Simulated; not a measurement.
**BeSe: response to strain**

BeSe is deformed so: equal xx and yy strain of -3 %. What stress and forces result, by LAPW, PAW and all-electron datasets made for the crystal?

Method: DFT PBE, scalar-relativistic.

## Step 1: The structure to begin with

Symmetry: F-43m, No. 216, cubic system. Conventional cell: a = 5.070 Å, b = 5.070 Å, c = 5.070 Å, α = 90.00°, β = 90.00°, γ = 90.00°. Around Be (site symmetry -43m) lie 4 Se at 2.20 Å. Around Se (site symmetry -43m) lie 4 Be at 2.20 Å.

Structure file:

```
Be Se
1.0
     0.00000    2.53500    2.53500
     2.53500    0.00000    2.53500
     2.53500    2.53500    0.00000
Be Se
1 1
Direct
  0.00000 0.00000 0.00000
  0.75000 0.75000 0.75000
```

Atoms are numbered in the order of the input: Be1, Se2.

## Step 2: The deformed structure

Space group F-43m before, I-4m2 after.

## Step 3: All-electron LAPW

input.yaml reads:

```yaml
crystal:
  lattice:
    - [0.0, 2.45895, 2.535]
    - [2.45895, 0.0, 2.535]
    - [2.45895, 2.45895, 0.0]
  atoms:
    - { symbol: Be, position: [0.0, 0.0, 0.0] }
    - { symbol: Se, position: [0.75, 0.75, 0.75] }
kpoints:
  mp_grid: { grid: [10, 10, 10] }
  band_path:
    path:
      - [0.0, 0.0, 0.0]
      - [0.5, 0.0, 0.5]
      - [0.75, 0.25, 0.5]
      - [0.5, 0.5, 0.5]
      - [0.0, 0.0, 0.0]
      - [0.5, 0.5, 0.0]
      - [0.6323875, 0.6323875, 0.264775]
      - [0.3676125, 0.3676125, 0.735225]
      - [0.0, 0.0, 0.0]
    npoints: 5
scf:
  occupations: { method: fermi_dirac, width: 0.03 }
hamiltonian:
  xc: pbe
  pseudopotentials: { kind: all_electron, lapw: { basis_error: 0.0005 } }
output:
  forces: true
  stress: true
  eigenvalues: true
```

Launch:

```sh
$ dft run input.yaml --threads 1 --pin off --max-ram 3072MiB --backend cpu --events-out ev --progress --plain --runs-dir out
```

The log of the run, cut to the lines that bear on the results:

```text
LAPW: plane waves up to 8.873 Å⁻¹, error target 5.0e-4 eV per atom; small_component_spin mean_spin; Be in spheres of 0.891 Å, 4 of its electrons in bands, Dirac shells []; Se in spheres of 1.261 Å, 24 of its electrons in bands, Dirac shells []
[...]
Pseudopotentials: kind: all_electron
Pseudopotential: Be, LAPW, valence charge 4, Koelling and Harmon's equation, gaussian nucleus
Pseudopotential: Se, LAPW, valence charge 24, Koelling and Harmon's equation, gaussian nucleus
Functional definition: PBE
[...]
Crystal: 2 atoms, lattice volume = 30.655 Å³
Basis set: ecut = 299.9809149637714 eV, 347 PW (Γ), exchange–correlation at level 2
Bands: 18, of which v1, the nominal top of the filled ones, is band 14 counted from 1 (13 counted from 0)
Symmetry: 8 space group operations
Space group: I-4m2 (ITA 119), of the structure as read, at distance tolerance 3.1e-5 Å
k-points: 102 of 1000 (time reversal used)
[...]
SCF iter   1: F=—  HF=-66529.183509 eV  |F-HF|=—  |Δ(HF+E_count)|=         —  Δρ=3.82e-2  dr2=5.40e-1  ethr=1.92e-3  ⟨swp⟩=2.0  Hψ=12324  notcnv=0
[...]
the basis was enlarged: its passes take 186.5 KiB over the memory plan, 1 of 1 planned eigensolver slots
[...]
SCF iter   6: F=-66529.032816 eV  HF=-66529.032816 eV  |F-HF|=9.05e-8  |Δ(HF+E_count)|=   1.26e-6  Δρ=1.30e-5  dr2=3.00e-8  ethr=1.71e-9  ⟨swp⟩=3.0  Hψ=5508  notcnv=0
[...]
NSCF: frozen V_eff on 41 k-points
SCF converged after 6 iterations
Free energy (F): -66529.032816 eV
[...]
E sigma→0 (E₀):  -66529.032816 eV
Fermi energy:    10.199122 eV
[...]
--- Forces (eV/Å), atoms counted from 1 ---
  atom   1  Be    -0.00000000    -0.00000000    -0.00000000
  atom   2  Se     0.00000000    -0.00000000     0.00000000
[...]
--- Stress (GPa, compression-positive) ---
       12.731793       0.000000      -0.000000
        0.000000      12.731793       0.000000
       -0.000000       0.000000       9.989796
  P = ⅓ Tr σ = 11.8178 GPa (118.178 kbar)
--- Band table (eV; the first three rows and the last of 102) ---
  k-point 0: bands = ["-198.1624", "-137.6337", "-137.6295", "-137.6295", "-90.5183", "-37.8647", "-37.8647", "-37.8612", "-37.8574", "-37.8526", "-5.5105", "8.8856", "9.0781", "9.0781", "13.9912", "13.9912", "14.0509", "14.1839"]
[...]
```

Run time: 12 s. Hardware: 1 thread of Intel Xeon 6975P-C (Granite Rapids), shared host; peak memory 0.39 GiB.

In short: pressure 11.82 GPa; gap 2.24 eV, indirect from Γ to X.

## Step 4: PAW with frozen cores

input.yaml reads:

```yaml
crystal:
  lattice:
    - [0.0, 2.45895, 2.535]
    - [2.45895, 0.0, 2.535]
    - [2.45895, 2.45895, 0.0]
  atoms:
    - { symbol: Be, position: [0.0, 0.0, 0.0] }
    - { symbol: Se, position: [0.75, 0.75, 0.75] }
kpoints:
  mp_grid: { grid: [10, 10, 10] }
scf:
  occupations: { method: fermi_dirac, width: 0.03 }
hamiltonian:
  xc: pbe
  pseudopotentials: { kind: paw }
output:
  forces: true
  stress: true
  eigenvalues: true
  efg: { contact_densities: true }
  write_density: true
  write_potential: true
  elf: true
  volumetric_format: npy
```

Launch:

```sh
$ dft run input.yaml --threads 1 --pin off --max-ram 3072MiB --backend cpu --events-out ev --progress --plain --runs-dir out
```

The log of the run:

```text
Engine: dft
Pseudopotentials: kind: paw
Pseudopotential: Be, paw, valence charge 2, recommended cutoff 420 eV (normal)
Pseudopotential: Se, paw, valence charge 16, recommended cutoff 420 eV (normal)
[... 1 set-up line as earlier in the session ...]
  parameter kappa = 0.804
  parameter beta = 0.06672455060314922
  exchange = pbe_x(kappa = kappa, mu = beta*pi^2/3)
  correlation = pbe_c(beta = beta)
Crystal: 2 atoms, lattice volume = 30.655 Å³
Basis set: ecut = 420 eV, 593 PW (Γ), exchange–correlation on 48×48×48 points (8 copies of the dense FFT grid, shifted against one another)
Bands: 13, of which v1, the nominal top of the filled ones, is band 9 counted from 1 (8 counted from 0)
[... 2 set-up lines as earlier in the session ...]
k-points: 102 of 1000 (time reversal used)
Non-local potential: Be, projectors of the file, l = 0: 2, l = 1: 2, l = 2: 1
Non-local potential: Se, projectors of the file, l = 0: 2, l = 1: 2, l = 2: 3, l = 3: 1
PAW form: soft (Blöchl's): semilocal exchange-correlation on the pseudo side does not see the compensation charge
PAW one-centre angular grid: Be, 110 points (default); XC on 64 Gauss nodes
PAW one-centre angular grid: Se, 590 points (default); XC on 64 Gauss nodes
Initial density: superposition of atomic densities (neutral atoms: chi_scale 0, normalization atom), corrected by the library's trained network
Initial wavefunctions: pseudopotential atomic-orbital guess
Functional: x = pbe(κ = 0.804, μ = 0.2195149727645171), c = pbe(β = 0.06672455060314922)
SCF iter   1: F=—  HF=-5563.297104 eV  |F-HF|=—  |Δ(HF+E_count)|=         —  Δρ=7.92e-4  dr2=2.34e-4  ethr=1.77e-3  ⟨swp⟩=6.1  Hψ=8116  notcnv=0
preconditioner: auto → none  [insulator: Δε(μ)=2.240 eV  Ē_g=12.802 eV  σ=0.030 eV  W_gap=1.00  n_scr=10 (ndim 8)  ℏωp=19.0 eV  f_vac=0.005  D(μ)=0.00/eV (n_scr^D=0)  ε∞_Penn≈3.2]
SCF iter   2: F=—  HF=-5563.297033 eV  |F-HF|=—  |Δ(HF+E_count)|=   7.11e-5  Δρ=4.61e-4  dr2=7.32e-5  ethr=1.30e-6  ⟨swp⟩=2.2  Hψ=2517  notcnv=0
SCF iter   3: F=—  HF=-5563.297065 eV  |F-HF|=—  |Δ(HF+E_count)|=   3.26e-5  Δρ=1.48e-4  dr2=3.86e-6  ethr=4.07e-7  ⟨swp⟩=3.0  Hψ=2244  notcnv=0
SCF iter   4: F=—  HF=-5563.297073 eV  |F-HF|=—  |Δ(HF+E_count)|=   7.91e-6  Δρ=6.52e-5  dr2=1.08e-6  ethr=2.14e-8  ⟨swp⟩=2.0  Hψ=1700  notcnv=0
SCF iter   5: F=—  HF=-5563.297074 eV  |F-HF|=—  |Δ(HF+E_count)|=   1.18e-6  Δρ=2.28e-5  dr2=1.84e-7  ethr=6.00e-9  ⟨swp⟩=2.0  Hψ=1655  notcnv=0
SCF iter   6: F=-5563.297074 eV  HF=-5563.297074 eV  |F-HF|=2.25e-9  |Δ(HF+E_count)|=   6.57e-9  Δρ=3.18e-6  dr2=4.02e-9  ethr=5.56e-10  ⟨swp⟩=8.3  Hψ=8875  notcnv=0
SCF 1 converged in 6 iterations: F = -5563.297074 eV  dr2 = 4.02e-9
SCF converged after 6 iterations
Free energy (F): -5563.297074 eV
Harris-Foulkes:  -5563.297074 eV  (|F-HF|=2.25e-9)
Internal energy: -5563.297074 eV  (E = F + TS)
E sigma→0 (E₀):  -5563.297074 eV
Fermi energy:    9.604046 eV
--- Per-component energies (eV) ---
  E_band       = -362.420497
  E_kinetic    = 142.629813
  E_local      = -2421.534361  (includes V_loc(G=0)·N_el)
  E_nonlocal   = -591.968050
  E_hartree    = 1205.140082
  E_xc         = -125.500170
  E_vxc        = -121.045134  (∫ρ·V_xc dr)
  E_paw        = -1970.079141  (= ΣΔE_a)
  E_vpaw       = 219.220230  (= ΣTr[D̂ρ^β])
  E_aug_tail   = -0.000596  (compensation charges beyond the density's cutoff)
  E_ewald      = -1801.984651
  E_smearing   = -0.000000  (= −TS)
  E_closure    = 0.000000  (closes the sum)
  Σ components = -5563.297074   (vs F -5563.297074, Δ=0.00e0)
--- Forces (eV/Å), atoms counted from 1 ---
  atom   1  Be    -0.00000000     0.00000000     0.00000000
  atom   2  Se    -0.00000000     0.00000000     0.00000000
  max |Σ_I F_I| component: 2.24e-16 eV/Å
--- Stress (GPa, compression-positive) ---
       12.750891      -0.000000      -0.000000
       -0.000000      12.750891       0.000000
        0.000000       0.000000      10.011937
  P = ⅓ Tr σ = 11.8379 GPa (118.379 kbar)
--- PAW observables at the nuclei: V_zz in 10²¹ V/m², potentials from the cell's mean, atoms counted from 1 ---
  atom   1  Be V_zz =    -0.039863   η = 0.0000   by run symmetry: allowed
            electrostatic potential = -243.516539 V   contact ρ = 238.664169 e/Å³
  atom   2  Se V_zz =    +1.364782   η = 0.0000   by run symmetry: allowed
            electrostatic potential = -4710.634001 V   contact ρ = 262863.936800 e/Å³
--- Band table (eV; the first three rows and the last of 102) ---
  k-point 0: bands = ["-38.4491", "-38.4491", "-38.4452", "-38.4417", "-38.4364", "-6.1074", "8.2901", "8.4826", "8.4826", "13.3957", "13.3957", "13.4553", "13.5874"]
  k-point 1: bands = ["-38.4490", "-38.4489", "-38.4450", "-38.4417", "-38.4364", "-5.9924", "7.4044", "8.1801", "8.3268", "13.3151", "13.6692", "13.7129", "14.7137"]
  k-point 2: bands = ["-38.4487", "-38.4486", "-38.4447", "-38.4416", "-38.4364", "-5.6641", "5.5596", "7.7779", "7.9841", "13.2458", "14.2186", "14.2308", "16.6269"]
  k-point 101: bands = ["-38.4465", "-38.4465", "-38.4455", "-38.4424", "-38.4354", "-4.0235", "2.6321", "5.5440", "5.5440", "10.9727", "12.7519", "20.9922", "20.9922"]
```

It took 3.2 s on 1 thread of Intel Xeon 6975P-C (Granite Rapids), shared host; peak memory 0.43 GiB.

Read from it: pressure 11.84 GPa; gap on the k mesh 2.24 eV; Vzz Be1 -0.04 (η = 0.00), Se2 1.36 (η = 0.00) (10²¹ V/m²).

The fields are shown in the conventional cell of this run's space group, carried over from its grid by interpolation.

Density in a lattice plane of the grid's cell (edges 3.48 and 5.07 Å, at 0.000 of the third edge), which holds Be and Se.

Ten even steps from ' ' (0.03 e/Å³) to '@' (38.06 e/Å³):
```
                                
                                
              ......            
            ..==**==..          
            ::##@@##::          
            ..==**==..          
              ......            
                                
                                
                                
                                
                                
                                
                                
                                
                                
                                
                                
                                
                                
```
Columns run along the first of these edges and rows up along the second, over one cell in 16 and 20 even steps from the bottom left corner. Atoms in the plane (fractional): Be at (0.00, 0.00), Se at (0.50, 0.75).

ELF in the same plane.

Values, 12 rows by 8 columns:
```
0.04 0.55 0.89 0.83 0.76 0.83 0.89 0.55
0.29 0.75 0.87 0.72 0.44 0.72 0.87 0.75
0.22 0.62 0.79 0.48 0.08 0.48 0.79 0.62
0.09 0.40 0.70 0.65 0.44 0.65 0.70 0.40
0.03 0.18 0.56 0.73 0.76 0.73 0.56 0.17
0.02 0.04 0.22 0.53 0.64 0.53 0.22 0.04
0.03 0.03 0.04 0.11 0.18 0.11 0.04 0.03
0.09 0.07 0.04 0.03 0.03 0.03 0.04 0.07
0.22 0.17 0.09 0.03 0.01 0.03 0.09 0.17
0.29 0.25 0.14 0.05 0.03 0.05 0.14 0.25
0.04 0.09 0.18 0.19 0.18 0.19 0.18 0.08
0.00 0.07 0.57 0.67 0.64 0.67 0.57 0.06
```
Columns run along the first of these edges and rows up along the second, over one cell in 8 and 12 even steps from the bottom left corner. Atoms in the plane (fractional): Be at (0.00, 0.00), Se at (0.50, 0.75).

Both are smooth fields of the valence electrons: close to the nuclei they are not physical.

The highest ELF values outside the cores: 0.90 on the Be–Se line, 1.0 Å from Be.

## Step 5: Datasets made for this crystal

input.yaml, as its differences from that of step 4:

```diff
@@ -14,3 +14,3 @@
   xc: pbe
-  pseudopotentials: { kind: paw }
+  pseudopotentials: { kind: all_electron, datasets: crystal }
 output:
@@ -20,5 +20 @@
   efg: { contact_densities: true }
-  write_density: true
-  write_potential: true
-  elf: true
-  volumetric_format: npy
```

Launch:

```sh
$ dft run input.yaml --threads 1 --pin off --max-ram 3072MiB --backend cpu --events-out ev --progress --plain --runs-dir out
```

The log of the run, cut to the lines that bear on the results:

```text
[...]
[... 1 set-up line as earlier in the session ...]
Pseudopotential: Be, paw, valence charge 2, recommended cutoff 220 eV (normal), Koelling and Harmon's equation, gaussian nucleus
Pseudopotential: Se, paw, valence charge 16, recommended cutoff 220 eV (normal), Koelling and Harmon's equation, gaussian nucleus
[... 1 set-up line as earlier in the session ...]
[...]
Crystal: 2 atoms, lattice volume = 30.655 Å³
Basis set: ecut = 220 eV, 247 PW (Γ), exchange–correlation on 40×40×40 points (8 copies of the dense FFT grid, shifted against one another)
Bands: 8, of which v1, the nominal top of the filled ones, is band 4 counted from 1 (3 counted from 0)
[... 2 set-up lines as earlier in the session ...]
k-points: 102 of 1000 (time reversal used)
[...]
--- Forces (eV/Å), atoms counted from 1 ---
  atom   1  Be    -0.00000000    -0.00000000    -0.00000000
  atom   2  Se    -0.00000000     0.00000000     0.00000000
[...]
--- Stress (GPa, compression-positive) ---
       12.727626       0.000000       0.000000
        0.000000      12.727626       0.000000
        0.000000       0.000000       9.986235
  P = ⅓ Tr σ = 11.8138 GPa (118.138 kbar)
  It holds what live shells' own plane waves past their cutoff add
--- PAW observables at the nuclei: V_zz in 10²¹ V/m², potentials from the cell's mean, atoms counted from 1 ---
  atom   1  Be V_zz =    -0.031186   η = 0.0000   by run symmetry: allowed
            electrostatic potential = -243.549003 V   contact ρ = 238.696686 e/Å³
  atom   2  Se V_zz =    +1.376162   η = 0.0000   by run symmetry: allowed
            electrostatic potential = -4710.568277 V   contact ρ = 262934.370311 e/Å³
--- Band table (eV; the first three rows and the last of 102) ---
  k-point 0: bands = ["-5.5105", "8.8856", "9.0781", "9.0781", "13.9912", "13.9912"]
[...]
```

Wall time 4.5 s (1 thread of Intel Xeon 6975P-C (Granite Rapids), shared host); peak memory 0.46 GiB.

This run gives: pressure 11.81 GPa; gap on the k mesh 2.24 eV; Vzz Be1 -0.03 (η = 0.00), Se2 1.38 (η = 0.00) (10²¹ V/m²).

## Step 6: Side by side

Stress (GPa, compression positive):

| method | xx | yy | zz | yz | xz | xy |
| --- | --- | --- | --- | --- | --- | --- |
| LAPW | 12.73 | 12.73 | 9.99 | 0.00 | 0.00 | 0.00 |
| PAW | 12.75 | 12.75 | 10.01 | 0.00 | 0.00 | 0.00 |
| crystal datasets | 12.73 | 12.73 | 9.99 | 0.00 | 0.00 | 0.00 |

| method | pressure (GPa) | gap on the k mesh (eV) | Vzz Be1 (10²¹ V/m²) | Vzz Se2 (10²¹ V/m²) | SCF cycles, all passes |
| --- | --- | --- | --- | --- | --- |
| LAPW | 11.82 | 2.24 | – | – | 6 |
| PAW | 11.84 | 2.24 | -0.04 | 1.36 | 6 |
| crystal datasets | 11.81 | 2.24 | -0.03 | 1.38 | 8 |

## Step 7: What came out

| quantity | value |
| --- | --- |
| pressure | LAPW 11.82, PAW 11.84, crystal datasets 11.81 GPa |
| largest shear or deviatoric stress (LAPW) | 1.83 GPa |

The largest part of the stress beyond the pressure is 1.83 GPa in size, in the zz component; the atoms are carried along and not relaxed. No run of the undeformed cell stands beside it, so the pressure holds what the given cell had before the change. PAW: stress within 0.02 GPa of LAPW. Crystal datasets: stress within 0.01 GPa of LAPW.
